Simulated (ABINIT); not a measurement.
Input of an ABINIT 10.8.3 (patched build) run:

File run.abi:

```
pp_dirpath "./"
pseudos "Te.upf, As.upf"

acell 3*1.0
rprim
     0.0000000000     5.4777583204     5.4777583204
     5.4777583204     0.0000000000     5.4777583204
     5.4777583204     5.4777583204     0.0000000000
ntypat 2
znucl 52 33
natom 2
typat 1 2
xred
     0.5000000000     0.5000000000     0.5000000000
     0.0000000000     0.0000000000     0.0000000000
chkprim 0
chksymtnons 0
tolsym 1.0e-6

ecut 40.0

kptopt 1
ngkpt 6 6 6
nshiftk 1
shiftk 0.0 0.0 0.0

ixc 7

nband 20
occopt 3
tsmear 0.05 eV

nstep 100
tolvrs 1.0e-10

iomode 3
prtwf 0
prtden 0
prteig 0
prtebands 0
enunit 1
```

Potentials or basis: PseudoDojo NC SR LDA v0.4.1 standard.

Launch:

```console
$ mpirun --bind-to none -np 4 abinit run.abi > log 2>&1
```

Question: Estimate the band gap on the k mesh.

Answer: None (metal or under the smearing width).

Question: Estimate the pressure.

Answer: -0.1 GPa.

The run has no spin-orbit coupling, so splittings on Te are missing.

The LDA single point behind this (2 atoms in its input) took 14 s of wall time on 4 MPI ranks of Arm Neoverse V1. The host was shared, so the time is rough.
